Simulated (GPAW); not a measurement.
## MnCo in GPAW: the effect of functional

MnCo:

```
CELL_PARAMETERS angstrom
2.85360 0.00000 0.00000
0.00000 2.85360 0.00000
0.00000 0.00000 2.85360
ATOMIC_POSITIONS crystal
Co 0.50000 0.50000 0.50000
Mn 0.00000 0.00000 0.00000
```

The cell comes from a database or a generator and needn't be the stable form of this composition.

Alike in all runs:

- Program: GPAW 26.7.0
- Task: band structure
- Cutoff: 600 eV
- Basis: pw
- k mesh: 7 × 7 × 7
- Occupations: fermi-dirac, width 0.05 eV
- Spin: collinear spin, ferromagnetic start
- Starting moments: [2.0, 4.0] μB

One run gave: pressure -1.9 GPa; moment 4.01 μB. Which functional did it use?
A. revPBE
B. RPBE
C. r2SCAN
D. LDA
E. BLYP

C.

| functional | potentials or basis | pressure (GPa) | moment (μB) |
| --- | --- | --- | --- |
| LDA | the program's PAW data sets (release 1.2.1) made for this functional | -17.0 | 3.99 |
| PBE | GPAW PAW data sets (gpaw-data 1.2.1) | 0.1 | 3.99 |
| PBEsol | PAW data sets generated in the run's folder for this functional | -8.8 | 3.99 |
| RPBE | the program's PAW data sets (release 1.2.1) made for this functional | 6.2 | 4.00 |
| revPBE | the program's PAW data sets (release 1.2.1) made for this functional | 4.5 | 4.00 |
| BLYP | PAW data sets generated in the run's folder for this functional | 7.6 | 4.02 |
| r2SCAN | GPAW PAW data sets (gpaw-data 1.2.1) | -1.9 | 4.01 |

Caveats: the PAW data sets were made with another functional, which shifts forces and pressure a little (some runs).

Wall times with 2 atoms in the input: LDA band structure, 60 s; PBE band structure, 60 s; revPBE band structure, 60 s; RPBE band structure, 61 s; PBEsol band structure, 62 s; BLYP band structure, 66 s; r2SCAN band structure, 3.3 min. They ran on one thread of Arm Neoverse V1. This isn't a like-for-like benchmark. The hosts were shared, so the times are rough.
